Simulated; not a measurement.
# Ge5I3: a trial structure relaxed

The task: take a trial cell of Ge5I3 to zero force and stress.

Program: an electronic-structure code. Level of theory: DFT PBE, scalar-relativistic, plane waves, PAW. These are calculated values, not measurements.

1 further run of the same task is left out (it didn't finish).

**1. The structure to begin with**

It takes space group Im-3m (No. 229, cubic). Conventional cell: a = 7.664 Å, b = 7.664 Å, c = 7.664 Å, α = 90.00°, β = 90.00°, γ = 90.00°. Ge (site symmetry m-3m) has 8 Ge at 3.32 Å as nearest neighbours. Ge (site symmetry -3m) is surrounded by 2 Ge at 3.32 Å and 6 I at 3.32 Å. Around I (site symmetry 4/mmm) lie 8 Ge at 3.32 Å.

Coordinates:

```
Ge I
1.0
    -3.83205    3.83205    3.83205
     3.83205   -3.83205    3.83205
     3.83205    3.83205   -3.83205
Ge I
5 3
Direct
  0.00000 0.00000 0.00000
  0.00000 0.00000 0.50000
  0.00000 0.50000 0.00000
  0.50000 0.00000 0.00000
  0.50000 0.50000 0.50000
  0.00000 0.50000 0.50000
  0.50000 0.50000 0.00000
  0.50000 0.00000 0.50000
```

Recipe of the guess: species swapped into a database cell of Fe5Co3 (Im-3m, No. 229), with Ge on the Fe sites and I on the Co sites. Lengths come from tabulated atomic sizes and are only a guess.

**2. Probe: one point on a coarse mesh**

input.yaml

```yaml
crystal:
  lattice:
    - [-3.83204791, 3.83204791, 3.83204791]
    - [3.83204791, -3.83204791, 3.83204791]
    - [3.83204791, 3.83204791, -3.83204791]
  atoms:
    - { symbol: Ge, position: [0.0, 0.0, 0.0] }
    - { symbol: Ge, position: [0.0, 0.0, 0.5] }
    - { symbol: Ge, position: [0.0, 0.5, 0.0] }
    - { symbol: Ge, position: [0.5, 0.0, 0.0] }
    - { symbol: Ge, position: [0.5, 0.5, 0.5] }
    - { symbol: I, position: [0.0, 0.5, 0.5] }
    - { symbol: I, position: [0.5, 0.5, 0.0] }
    - { symbol: I, position: [0.5, 0.0, 0.5] }
basis:
  ecutwfc: 420
kpoints:
  mp_grid: { grid: [4, 4, 4] }
hamiltonian:
  xc: pbe
scf:
  occupations: { method: gaussian, width: 0.1 }
  lower_state_search: "off"
output:
  forces: true
  stress: true
  eigenvalues: true
```

Command:

```console
> dft run input.yaml --threads 1 --pin off --max-ram 2048MiB --backend cpu --events-out ev --progress --plain --runs-dir out
```

Log (excerpt; [...] marks lines left out):

```text
Warning: RAYON_NUM_THREADS=1 ignored (pool sized by the plan → 1); use --threads N
[...]
Pseudopotentials: kind: paw
Pseudopotential: Ge, paw, valence charge 14, recommended cutoff 420 eV (normal), Ge.paw
Pseudopotential: I, paw, valence charge 17, recommended cutoff 420 eV (normal), I.paw
Functional definition: PBE
[...]
Crystal: 8 atoms, lattice volume = 225.088 Å³
Basis set: ecut = 420 eV, 4417 PW (Γ), exchange–correlation on 90×90×90 points (8 copies of the dense FFT grid, shifted against one another)
Bands: 73, of which v1, the nominal top of the filled ones, is band 61 counted from 1 (60 counted from 0)
Symmetry: 48 space group operations
Space group: Im-3m (ITA 229), of the structure as read, at distance tolerance 6.1e-5 Å
[...]
Entropy (-TS):   -0.021678 eV (-2.710 meV/atom)
Fermi energy:    8.447980 eV
[...]
--- Forces (eV/Å), atoms counted from 1 ---
  atom   1  Ge    -0.00000000     0.00000000     0.00000000
  atom   2  Ge     0.00000000    -0.00000000     0.00000000
  atom   3  Ge     0.00000000    -0.00000000     0.00000000
  atom   4  Ge     0.00000000    -0.00000000    -0.00000000
  atom   5  Ge     0.00000000    -0.00000000    -0.00000000
  atom   6  I     -0.00000000    -0.00000000    -0.00000000
  atom   7  I      0.00000000    -0.00000000     0.00000000
  atom   8  I      0.00000000    -0.00000000     0.00000000
[...]
--- Stress (GPa, compression-positive) ---
       -3.278349       0.000000      -0.000000
        0.000000      -3.278349       0.000000
       -0.000000      -0.000000      -3.278349
  P = ⅓ Tr σ = -3.2783 GPa (-32.783 kbar)
--- Band table (eV; the first three rows and the last of 8) ---
[...]
```

It took 17 s on 1 thread of Arm Neoverse N1, shared host; peak memory 0.49 GiB.

The probe gives pressure -3.3 GPa, largest force 0.00 eV/Å, gap on this mesh none (metal). The coarse relaxation is skipped.

(Continued in part 2 of 3.)
